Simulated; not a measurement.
# TlNiF3: energy and stress against strain, part 2 of 4

This session takes TlNiF3 and sets out to see how energy and stress answer to the strain pattern (1, 0, 0, 0, 0, 0).

DFT PBEsol, scalar-relativistic, plane waves, PAW.

### Step 6. Point ε = -0.0750

input.yaml reads:

```yaml
crystal:
  lattice:
    - [3.7656532851, 0.0, 0.0]
    - [0.0, 4.0709765244, 0.0]
    - [0.0, 0.0, 4.0709765244]
  atoms:
    - { symbol: Tl, position: [0.5, 0.5, 0.5] }
    - { symbol: Ni, position: [0.0, 0.0, 0.0], spin: -1.85 }
    - { symbol: F, position: [0.5, 0.0, 0.0] }
    - { symbol: F, position: [0.0, 0.5, 0.0] }
    - { symbol: F, position: [0.0, 0.0, 0.5] }
basis:
  ecutwfc: 420
kpoints:
  mp_grid: { grid: [8, 8, 8] }
hamiltonian:
  xc: pbesol
scf:
  occupations: { method: gaussian, width: 0.03 }
output:
  forces: true
  stress: true
  eigenvalues: true
  populations: true
  write_density: true
  write_potential: true
  elf: true
  volumetric_format: npy
magnetization:
  spin_polarized: true
```

Launch:

```bash
dft run input.yaml --threads 1 --pin off --max-ram 2560MiB --backend cpu --events-out ev --progress --plain --runs-dir out
```

Output, shortened:

```text
[...]
SCF converged after 16 iterations
Magnetization: -1.9831 μB (25.0084 up, 26.9916 down)
Absolute magnetization: 2.0134 μB (∫|ρ↑−ρ↓|, with the PAW one-centre terms)
Spin contamination: 0.0020 ħ² per cell (⟨S²⟩ above its minimum at these occupations)
[...]
       -0.000000       5.870678       0.000000
        0.000000       0.000000       5.870678
  P = ⅓ Tr σ = 9.3059 GPa (93.059 kbar)
--- Band table (eV; the first three rows and the last of 150) ---
[...]
--- Löwdin populations: 5 sites ---
  site symbol       q [e]    m [muB]
     0     Tl     12.6213     0.0026
     1     Ni     16.6826    -1.6645
     2      F      7.5256    -0.1074
     3      F      7.5192    -0.1057
     4      F      7.5192    -0.1057
  spilling = 0.002540 (of n_electrons = 52.000000)
```

Run time: 32 s. Hardware: 1 thread of Intel Xeon Platinum 8488C (Sapphire Rapids), shared host; peak memory 0.57 GiB.

By site:

| atom | moment in the atom's sphere (μB) | Löwdin electrons |
| --- | --- | --- |
| Tl1 | 0.00 | 12.62 |
| Ni2 | -1.63 | 16.68 |
| F3 | -0.08 | 7.53 |
| F4 | -0.09 | 7.52 |
| F5 | -0.09 | 7.52 |

Density in a lattice plane of the grid's cell (edges 3.77 and 4.07 Å, at 0.000 of the third edge), which holds Ni and F.

Ten even steps from ' ' (0.03 e/Å³) to '@' (60.94 e/Å³):
```
**++::..            ......            ..::++
::....                                  ....
                                            
                                            
                                            
                                            
                                            
                                            
....                                      ..
::....                                  ....
....                                      ..
                                            
                                            
                                            
                                            
                                            
                                            
::....                                  ....
**++::..            ......            ..::++
@@##--..          ....::....          ..--##
```
Columns run along the first of these edges and rows up along the second, over one cell in 22 and 20 even steps from the bottom left corner. Atoms in the plane (fractional): Ni at (0.00, 0.00), F at (0.50, 0.00), F at (0.00, 0.50).

ELF in the same plane.

Values, 12 rows by 12 columns:
```
0.49 0.41 0.21 0.15 0.65 0.78 0.73 0.78 0.65 0.15 0.21 0.41
0.17 0.19 0.14 0.10 0.41 0.72 0.78 0.72 0.41 0.10 0.14 0.19
0.14 0.13 0.09 0.05 0.10 0.30 0.40 0.30 0.10 0.05 0.09 0.13
0.76 0.69 0.44 0.13 0.03 0.03 0.04 0.03 0.03 0.13 0.44 0.69
0.69 0.77 0.75 0.40 0.07 0.02 0.02 0.02 0.07 0.40 0.75 0.77
0.45 0.70 0.80 0.52 0.11 0.02 0.02 0.02 0.11 0.52 0.80 0.70
0.69 0.77 0.75 0.40 0.07 0.02 0.02 0.02 0.07 0.40 0.75 0.77
0.76 0.69 0.44 0.13 0.03 0.03 0.04 0.03 0.03 0.13 0.44 0.69
0.14 0.13 0.09 0.05 0.10 0.30 0.40 0.30 0.10 0.05 0.09 0.13
0.17 0.19 0.14 0.10 0.41 0.72 0.78 0.72 0.41 0.10 0.14 0.19
0.49 0.41 0.21 0.15 0.65 0.78 0.73 0.78 0.65 0.15 0.21 0.41
0.74 0.52 0.19 0.18 0.71 0.67 0.44 0.67 0.71 0.18 0.19 0.52
```
Columns run along the first of these edges and rows up along the second, over one cell in 12 and 12 even steps from the bottom left corner. Atoms in the plane (fractional): Ni at (0.00, 0.00), F at (0.50, 0.00), F at (0.00, 0.50).

Both are smooth fields of the valence electrons: close to the nuclei they are not physical.

Spin density (up less down) in a lattice plane of the grid's cell (edges 3.77 and 4.07 Å, at 0.000 of the third edge), which holds Ni and F.

Ten even steps from ' ' (-6.85 e/Å³) to '@' (0.00 e/Å³):
```
::++##%%@@@@@@@@@@@@@@@@@@@@@@@@@@@@@@%%##++
**##@@@@@@@@@@@@@@@@@@@@@@@@@@@@@@@@@@@@@@##
%%%%@@@@@@@@@@@@@@@@@@@@@@@@@@@@@@@@@@@@@@%%
@@@@@@@@@@@@@@@@@@@@@@@@@@@@@@@@@@@@@@@@@@@@
@@@@@@@@@@@@@@@@@@@@@@@@@@@@@@@@@@@@@@@@@@@@
@@@@@@@@@@@@@@@@@@@@@@@@@@@@@@@@@@@@@@@@@@@@
@@@@@@@@@@@@@@@@@@@@@@@@@@@@@@@@@@@@@@@@@@@@
@@@@@@@@@@@@@@@@@@@@@@@@@@@@@@@@@@@@@@@@@@@@
@@@@@@@@@@@@@@@@@@@@@@@@@@@@@@@@@@@@@@@@@@@@
@@@@@@@@@@@@@@@@@@@@@@@@@@@@@@@@@@@@@@@@@@@@
@@@@@@@@@@@@@@@@@@@@@@@@@@@@@@@@@@@@@@@@@@@@
@@@@@@@@@@@@@@@@@@@@@@@@@@@@@@@@@@@@@@@@@@@@
@@@@@@@@@@@@@@@@@@@@@@@@@@@@@@@@@@@@@@@@@@@@
@@@@@@@@@@@@@@@@@@@@@@@@@@@@@@@@@@@@@@@@@@@@
@@@@@@@@@@@@@@@@@@@@@@@@@@@@@@@@@@@@@@@@@@@@
@@@@@@@@@@@@@@@@@@@@@@@@@@@@@@@@@@@@@@@@@@@@
%%%%@@@@@@@@@@@@@@@@@@@@@@@@@@@@@@@@@@@@@@%%
**##@@@@@@@@@@@@@@@@@@@@@@@@@@@@@@@@@@@@@@##
::++##%%@@@@@@@@@@@@@@@@@@@@@@@@@@@@@@%%##++
  ::++##%%@@@@@@@@@@@@@@@@@@@@@@@@@@%%##++::
```
Columns run along the first of these edges and rows up along the second, over one cell in 22 and 20 even steps from the bottom left corner. Atoms in the plane (fractional): Ni at (0.00, 0.00), F at (0.50, 0.00), F at (0.00, 0.50).

The highest ELF values outside the cores: 0.82 in the shell around F, 0.6 Å from F; 0.82 beside F, off the lines to its neighbours, 0.6 Å from F.

### Step 7. Point ε = 0.0375

input.yaml: that of step 6 with these lines changed.

```diff
@@ -2,3 +2,3 @@
   lattice:
-    - [3.7656532851, 0.0, 0.0]
+    - [4.2236381441, 0.0, 0.0]
     - [0.0, 4.0709765244, 0.0]
@@ -24,6 +24,2 @@
   populations: true
-  write_density: true
-  write_potential: true
-  elf: true
-  volumetric_format: npy
 magnetization:
```

Launch:

```bash
dft run input.yaml --threads 1 --pin off --max-ram 2560MiB --backend cpu --events-out ev --progress --plain --runs-dir out
```

Output, shortened:

```text
Warning: RAYON_NUM_THREADS=1 ignored (pool sized by the plan → 1); use --threads N
[...]
Pseudopotentials: kind: paw
Pseudopotential: Tl, paw, valence charge 13, recommended cutoff 420 eV (normal), Tl.paw
Pseudopotential: Ni, paw, valence charge 18, recommended cutoff 420 eV (normal), Ni.paw
Pseudopotential: F, paw, valence charge 7, recommended cutoff 420 eV (normal), F.paw
Functional definition: PBEsol
[...]
Crystal: 5 atoms, lattice volume = 69.998 Å³
[...]
       -4.390190      -0.000000       0.000000
       -0.000000      -2.094406       0.000000
        0.000000       0.000000      -2.094406
  P = ⅓ Tr σ = -2.8597 GPa (-28.597 kbar)
--- Band table (eV; the first three rows and the last of 150) ---
[...]
--- Löwdin populations: 5 sites ---
  site symbol       q [e]    m [muB]
     0     Tl     12.5776     0.0032
     1     Ni     16.6696    -1.6995
     2      F      7.5362    -0.0994
     3      F      7.5421    -0.1009
     4      F      7.5421    -0.1009
  spilling = 0.002545 (of n_electrons = 52.000000)
```

Run time: 27 s. Hardware: 1 thread of Intel Xeon Platinum 8488C (Sapphire Rapids), shared host; peak memory 0.58 GiB.

### Step 8. Variant: preconditioner kerker

input.yaml: that of step 7 with these lines changed.

```diff
@@ -19,7 +19,7 @@
   occupations: { method: gaussian, width: 0.03 }
+  mixing: { preconditioner: kerker }
 output:
   forces: true
+  eigenvalues: true
   stress: true
-  eigenvalues: true
-  populations: true
 magnetization:
```

Launch:

```bash
dft run input.yaml --threads 1 --pin off --max-ram 2560MiB --backend cpu --events-out ev --progress --plain --runs-dir out
```

Output:

```text
Warning: RAYON_NUM_THREADS=1 ignored (pool sized by the plan → 1); use --threads N
Engine: dft, x86_64-unknown-linux-gnu
Pseudopotentials: kind: paw
Pseudopotential: Tl, paw, valence charge 13, recommended cutoff 420 eV (normal), Tl.paw
Pseudopotential: Ni, paw, valence charge 18, recommended cutoff 420 eV (normal), Ni.paw
Pseudopotential: F, paw, valence charge 7, recommended cutoff 420 eV (normal), F.paw
Functional definition: PBEsol
  exchange = pbesol_x
  correlation = pbesol_c
Crystal: 5 atoms, lattice volume = 69.998 Å³
Basis set: ecut = 420 eV, 1359 PW (Γ), exchange–correlation on 60×60×60 points (8 copies of the dense FFT grid, shifted against one another)
Bands: 33, of which v1, the nominal top of the filled ones, is band 26 counted from 1 (25 counted from 0)
Symmetry: 16 space group operations
Space group: P4/mmm (ITA 123), of the structure as read, at distance tolerance 4.1e-5 Å
Magnetic group: BNS 123.339 (UNI 999), of the structure as read, at distance tolerance 4.1e-5 Å
k-points: 75 of 512
Non-local potential: Tl, projectors of the file, l = 0: 2, l = 1: 2, l = 2: 2, l = 3: 1
Non-local potential: Ni, projectors of the file, l = 0: 3, l = 1: 2, l = 2: 3, l = 3: 1
Non-local potential: F, projectors of the file, l = 0: 2, l = 1: 2, l = 2: 1
PAW form: soft (Blöchl's): semilocal exchange-correlation on the pseudo side does not see the compensation charge
PAW frozen core: Tl, regenerated for the run's functional, and the local potential with it (the file was generated under x = pbe(κ = 0.804, μ = 0.2195149727645171), c = pbe(β = 0.06672455060314922))
PAW frozen core: Ni, regenerated for the run's functional, and the local potential with it (the file was generated under x = pbe(κ = 0.804, μ = 0.2195149727645171), c = pbe(β = 0.06672455060314922))
PAW frozen core: F, regenerated for the run's functional, and the local potential with it (the file was generated under x = pbe(κ = 0.804, μ = 0.2195149727645171), c = pbe(β = 0.06672455060314922))
PAW one-centre angular grid: Tl, 590 points (default); XC on 64 Gauss nodes
PAW one-centre angular grid: Ni, 590 points (default); XC on 64 Gauss nodes
PAW one-centre angular grid: F, 110 points (default); XC on 64 Gauss nodes
Initial density: superposition of atomic densities (chi_scale 0.1, normalization cell, long waves kept (reshape's long-wave potential 0.06 eV rms))
Starting moments: Σ|m| = 1.85 μB on 1 of 5 sites
Initial wavefunctions: pseudopotential atomic-orbital guess
Functional: x = pbesol(κ = 0.804, μ = 0.12345679012345678), c = pbesol(β = 0.046)
spin=Collinear: Kerker preconditioning applied to the charge; magnetization (m = ρ↑ − ρ↓) channel mixes plain (no charge-response kernel on spin).
SCF iter   1: F=—  HF=-19510.521503 eV  |F-HF|=—  |Δ(HF+E_count)|=         —  Δρ=2.58e-1 (↑2.58e-1 ↓1.30e-1)  dr2=7.22e1  dr2_m=6.02e0  M=-0.147 μB ∫|m|=0.162 μB  β_m=0.30  ethr=3.10e-3  ⟨swp⟩=6.3  Hψ=20012  notcnv=0
Mixer restart at iter 1: flushing history
SCF iter   2: F=—  HF=-19503.076749 eV  |F-HF|=—  |Δ(HF+E_count)|=    7.44e0  Δρ=5.53e-2 (↑5.53e-2 ↓3.66e-2)  dr2=4.32e0  dr2_m=4.53e-1  M=-0.949 μB ∫|m|=0.952 μB  β_m=0.32  ethr=3.10e-3  ⟨swp⟩=3.8  Hψ=12918  notcnv=0  defer=335
SCF iter   3: F=—  HF=-19502.118499 eV  |F-HF|=—  |Δ(HF+E_count)|=   9.58e-1  Δρ=3.25e-2 (↑3.25e-2 ↓2.02e-2)  dr2=1.82e0  dr2_m=9.04e-2  M=-1.235 μB ∫|m|=1.241 μB  β_m=0.48  ethr=3.10e-3  ⟨swp⟩=2.9  Hψ=10070  notcnv=0  defer=331
SCF iter   4: F=—  HF=-19501.847257 eV  |F-HF|=—  |Δ(HF+E_count)|=   2.71e-1  Δρ=5.03e-2 (↑5.03e-2 ↓3.31e-2)  dr2=4.78e-1  dr2_m=1.00e0  M=-1.987 μB ∫|m|=2.001 μB  β_m=0.74  ethr=3.10e-3  ⟨swp⟩=2.0  Hψ=8649  notcnv=0  defer=329
SCF iter   5: F=—  HF=-19501.819531 eV  |F-HF|=—  |Δ(HF+E_count)|=   2.77e-2  Δρ=2.33e-2 (↑2.33e-2 ↓1.50e-2)  dr2=4.39e-1  dr2_m=8.77e-2  M=-2.000 μB ∫|m|=2.028 μB  β_m=0.85  ethr=9.18e-4  ⟨swp⟩=2.1  Hψ=7352  notcnv=0  defer=317
SCF iter   6: F=—  HF=-19501.753403 eV  |F-HF|=—  |Δ(HF+E_count)|=   6.61e-2  Δρ=9.36e-3 (↑5.31e-3 ↓9.36e-3)  dr2=6.31e-2  dr2_m=2.35e-2  M=-2.000 μB ∫|m|=2.037 μB  β_m=0.92  ethr=8.44e-4  ⟨swp⟩=2.1  Hψ=7819  notcnv=0  defer=317
SCF iter   7: F=—  HF=-19501.733945 eV  |F-HF|=—  |Δ(HF+E_count)|=   1.95e-2  Δρ=1.94e-3 (↑1.94e-3 ↓1.78e-3)  dr2=9.18e-3  dr2_m=9.25e-4  M=-2.000 μB ∫|m|=2.033 μB  β_m=0.88  ethr=1.21e-4  ⟨swp⟩=2.2  Hψ=7512  notcnv=0  defer=315
SCF iter   8: F=—  HF=-19501.730740 eV  |F-HF|=—  |Δ(HF+E_count)|=   3.21e-3  Δρ=2.38e-3 (↑1.92e-3 ↓2.38e-3)  dr2=1.85e-3  dr2_m=2.49e-3  M=-2.000 μB ∫|m|=2.033 μB  β_m=0.94  ethr=1.77e-5  ⟨swp⟩=2.2  Hψ=8506  notcnv=0  defer=315
SCF iter   9: F=—  HF=-19501.730372 eV  |F-HF|=—  |Δ(HF+E_count)|=   3.68e-4  Δρ=6.70e-4 (↑6.70e-4 ↓6.22e-4)  dr2=6.75e-4  dr2_m=1.40e-5  M=-2.000 μB ∫|m|=2.034 μB  β_m=0.79  ethr=3.56e-6  ⟨swp⟩=2.0  Hψ=7637  notcnv=0  defer=315
SCF iter  10: F=—  HF=-19501.730210 eV  |F-HF|=—  |Δ(HF+E_count)|=   1.63e-4  Δρ=1.76e-4 (↑1.70e-4 ↓1.76e-4)  dr2=6.41e-5  dr2_m=2.91e-6  M=-2.000 μB ∫|m|=2.034 μB  β_m=0.86  ethr=1.30e-6  ⟨swp⟩=2.0  Hψ=7742  notcnv=0  defer=315
SCF iter  11: F=—  HF=-19501.729763 eV  |F-HF|=—  |Δ(HF+E_count)|=   4.47e-4  Δρ=2.08e-4 (↑9.72e-5 ↓2.08e-4)  dr2=3.71e-5  dr2_m=3.87e-6  M=-2.000 μB ∫|m|=2.034 μB  β_m=0.73  ethr=1.23e-7  ⟨swp⟩=2.0  Hψ=9055  notcnv=0  defer=315
SCF iter  12: F=—  HF=-19501.729749 eV  |F-HF|=—  |Δ(HF+E_count)|=   1.34e-5  Δρ=3.72e-5 (↑2.86e-5 ↓3.72e-5)  dr2=3.69e-6  dr2_m=8.07e-8  M=-2.000 μB ∫|m|=2.034 μB  β_m=0.87  ethr=7.14e-8  ⟨swp⟩=2.0  Hψ=8338  notcnv=0  defer=315
SCF iter  13: F=—  HF=-19501.729751 eV  |F-HF|=—  |Δ(HF+E_count)|=   1.32e-6  Δρ=1.32e-5 (↑1.32e-5 ↓1.01e-5)  dr2=5.06e-7  dr2_m=3.58e-9  M=-2.000 μB ∫|m|=2.034 μB  β_m=0.92  ethr=7.10e-9  ⟨swp⟩=2.0  Hψ=7097  notcnv=0  defer=315
SCF iter  14: F=—  HF=-19501.729751 eV  |F-HF|=—  |Δ(HF+E_count)|=   7.17e-8  Δρ=6.06e-6 (↑6.06e-6 ↓5.47e-6)  dr2=1.07e-7  dr2_m=2.95e-10  M=-2.000 μB ∫|m|=2.034 μB  β_m=0.96  ethr=9.73e-10  ⟨swp⟩=2.0  Hψ=6940  notcnv=0  defer=315
SCF iter  15: F=-19501.729751 eV  HF=-19501.729751 eV  |F-HF|=1.73e-8  |Δ(HF+E_count)|=   6.13e-9  Δρ=3.48e-6 (↑3.48e-6 ↓2.98e-6)  dr2=3.57e-8  dr2_m=3.49e-10  M=-2.000 μB ∫|m|=2.034 μB  ethr=1.92e-10  ⟨swp⟩=9.9  Hψ=19150  notcnv=0
SCF 1 converged in 15 iterations: F = -19501.729751 eV  dr2 = 3.57e-8
SCF converged after 15 iterations
Magnetization: -2.0000 μB (25.0000 up, 27.0000 down)
Absolute magnetization: 2.0327 μB (∫|ρ↑−ρ↓|, with the PAW one-centre terms)
Spin contamination: 0.0018 ħ² per cell (⟨S²⟩ above its minimum at these occupations)
Per-site moments (μB) at R_I (Å): [(0.0006658362288643611, 1.187428731412474), (-1.6802690105742797, 0.8396389081575), (-0.08525021313699994, 0.8711253672206251), (-0.08272060561602253, 0.8396389081575), (-0.08272060561602274, 0.8396389081575)]
Free energy (F): -19501.729751 eV
Harris-Foulkes:  -19501.729751 eV  (|F-HF|=1.73e-8)
Internal energy: -19501.729751 eV  (E = F + TS)
E sigma→0 (E₀):  -19501.729751 eV
Fermi energy:    7.211148 eV
--- Per-component energies (eV) ---
  E_band       = -533.719944
  E_kinetic    = 1220.623502
  E_local      = -7328.860830  (includes V_loc(G=0)·N_el)
  E_nonlocal   = 1186.950525
  E_hartree    = 2965.876342
  E_xc         = -545.025451
  E_vxc        = -549.872807  (∫ρ·V_xc dr)
  E_paw        = -12193.639469  (= ΣΔE_a)
  E_vpaw       = -994.314260  (= ΣTr[D̂ρ^β])
  E_aug_tail   = 0.006945  (compensation charges beyond the density's cutoff)
  E_ewald      = -4808.024198
  E_core_change = 0.362882  (= ΣΔE_core)
  E_smearing   = -0.000000  (= −TS)
  E_closure    = 0.000000  (closes the sum)
  Σ components = -19501.729751   (vs F -19501.729751, Δ=0.00e0)
--- Forces (eV/Å), atoms counted from 1 ---
  atom   1  Tl     0.00000000    -0.00000000     0.00000000
  atom   2  Ni     0.00000000     0.00000000     0.00000000
  atom   3  F     -0.00000000     0.00000000     0.00000000
  atom   4  F     -0.00000000     0.00000000     0.00000000
  atom   5  F     -0.00000000    -0.00000000     0.00000000
  max |Σ_I F_I| component: 3.55e-30 eV/Å
--- Stress (GPa, compression-positive) ---
       -4.390190      -0.000000       0.000000
        0.000000      -2.094406       0.000000
        0.000000       0.000000      -2.094406
  P = ⅓ Tr σ = -2.8597 GPa (-28.597 kbar)
--- Band table (eV; the first three rows and the last of 150) ---
  k-point 0 ↑: bands = ["-94.8321", "-55.4226", "-55.3874", "-55.3874", "-15.4299", "-14.8677", "-14.7374", "-2.1236", "-2.0969", "-2.0256", "-2.0256", "-2.0141", "1.8886", "1.8886", "1.9491", "3.3317", "3.8515", "3.9218", "3.9218", "3.9436", "3.9436", "3.9992", "6.1343", "6.1343", "6.1486", "7.3755", "7.4635", "12.6818", "14.6149", "15.0448", "15.0448", "17.8800", "17.8832"]
  k-point 1 ↑: bands = ["-94.8321", "-55.4227", "-55.3874", "-55.3874", "-15.4042", "-14.8785", "-14.7393", "-2.1211", "-2.0941", "-2.0437", "-2.0326", "-2.0247", "1.7634", "1.9396", "2.0070", "2.9411", "3.7827", "3.8206", "3.9190", "3.9638", "3.9771", "4.3903", "6.1338", "6.2266", "6.2410", "7.3901", "7.6159", "12.6270", "14.4864", "14.5684", "14.9918", "18.0341", "18.7223"]
  k-point 2 ↑: bands = ["-94.8321", "-55.4227", "-55.3875", "-55.3874", "-15.3341", "-14.9139", "-14.7427", "-2.1445", "-2.0863", "-2.0761", "-2.0579", "-2.0224", "1.5377", "2.0765", "2.1647", "2.3566", "3.5425", "3.5664", "3.9146", "4.0038", "4.0317", "5.1465", "6.1326", "6.4274", "6.4419", "7.3944", "7.9191", "11.9443", "14.3941", "14.4528", "14.8604", "18.4376", "20.0187"]
  k-point 74 ↓: bands = ["-96.9916", "-57.5296", "-57.5005", "-57.5005", "-15.1548", "-15.1548", "-14.9611", "-2.0407", "-2.0407", "-2.0286", "-1.9668", "-1.9497", "0.0658", "1.0844", "1.3889", "1.7217", "1.8432", "1.8432", "4.3406", "4.3406", "4.3762", "4.6512", "5.7725", "5.7725", "5.8581", "6.6374", "6.9343", "13.2496", "13.2496", "13.4038", "15.8660", "16.1269", "16.1269"]
```

Wall time 27 s (1 thread of Intel Xeon Platinum 8488C (Sapphire Rapids), shared host); peak memory 0.6 GiB.

| run | ending | energy change | pressure (GPa) | gap (eV) | abs. moment (μB) | force (eV/Å) | cycles | time |
| --- | --- | --- | --- | --- | --- | --- | --- | --- |
| step 7 | converged | 0 | -2.9 | 0.33 | 2.03 | 0.00 | 15 | 27 s |
| variant | converged | 0.0 meV/atom | -2.9 | 0.33 | 2.03 | 0.00 | 15 | 27 s |

Energy and cycle count are those of the reference, so the change (mixing) left the result and the number of cycles as they were.

### Step 9. At ε = 0.1500

input.yaml: that of step 7 with these lines changed.

```diff
@@ -2,3 +2,3 @@
   lattice:
-    - [4.2236381441, 0.0, 0.0]
+    - [4.6816230031, 0.0, 0.0]
     - [0.0, 4.0709765244, 0.0]
```

Launch:

```bash
dft run input.yaml --threads 1 --pin off --max-ram 2560MiB --backend cpu --events-out ev --progress --plain --runs-dir out
```

Output, shortened:

```text
Warning: RAYON_NUM_THREADS=1 ignored (pool sized by the plan → 1); use --threads N
[...]
Pseudopotentials: kind: paw
Pseudopotential: Tl, paw, valence charge 13, recommended cutoff 420 eV (normal), Tl.paw
Pseudopotential: Ni, paw, valence charge 18, recommended cutoff 420 eV (normal), Ni.paw
Pseudopotential: F, paw, valence charge 7, recommended cutoff 420 eV (normal), F.paw
Functional definition: PBEsol
[...]
Crystal: 5 atoms, lattice volume = 77.588 Å³
[...]
       -9.865588      -0.000000       0.000000
       -0.000000      -6.153352       0.000000
        0.000000       0.000000      -6.153352
  P = ⅓ Tr σ = -7.3908 GPa (-73.908 kbar)
--- Band table (eV; the first three rows and the last of 150) ---
[...]
--- Löwdin populations: 5 sites ---
  site symbol       q [e]    m [muB]
     0     Tl     12.5377     0.0016
     1     Ni     16.6660    -1.7100
     2      F      7.5366    -0.0920
     3      F      7.5626    -0.0985
     4      F      7.5626    -0.0985
  spilling = 0.002586 (of n_electrons = 52.000000)
```

Wall time 34 s (1 thread of Intel Xeon Platinum 8488C (Sapphire Rapids), shared host); peak memory 0.6 GiB.

### Step 10. ε = -0.1125

input.yaml: that of step 9 with these lines changed.

```diff
@@ -2,3 +2,3 @@
   lattice:
-    - [4.6816230031, 0.0, 0.0]
+    - [3.6129916654, 0.0, 0.0]
     - [0.0, 4.0709765244, 0.0]
```

Launch:

```bash
dft run input.yaml --threads 1 --pin off --max-ram 2560MiB --backend cpu --events-out ev --progress --plain --runs-dir out
```

Output, shortened:

```text
Warning: RAYON_NUM_THREADS=1 ignored (pool sized by the plan → 1); use --threads N
[...]
Pseudopotentials: kind: paw
Pseudopotential: Tl, paw, valence charge 13, recommended cutoff 420 eV (normal), Tl.paw
Pseudopotential: Ni, paw, valence charge 18, recommended cutoff 420 eV (normal), Ni.paw
Pseudopotential: F, paw, valence charge 7, recommended cutoff 420 eV (normal), F.paw
Functional definition: PBEsol
[...]
Crystal: 5 atoms, lattice volume = 59.878 Å³
[...]
       28.805950      -0.000000       0.000000
       -0.000000       9.792375       0.000000
        0.000000       0.000000       9.792375
  P = ⅓ Tr σ = 16.1302 GPa (161.302 kbar)
--- Band table (eV; the first three rows and the last of 150) ---
[...]
--- Löwdin populations: 5 sites ---
  site symbol       q [e]    m [muB]
     0     Tl     12.6348     0.0008
     1     Ni     16.7125    -1.5440
     2      F      7.5051    -0.0949
     3      F      7.5078    -0.1007
     4      F      7.5078    -0.1007
  spilling = 0.002537 (of n_electrons = 52.000000)
```

Wall time 28 s (1 thread of Intel Xeon Platinum 8488C (Sapphire Rapids), shared host); peak memory 0.56 GiB.

[end of part 2 of 4]
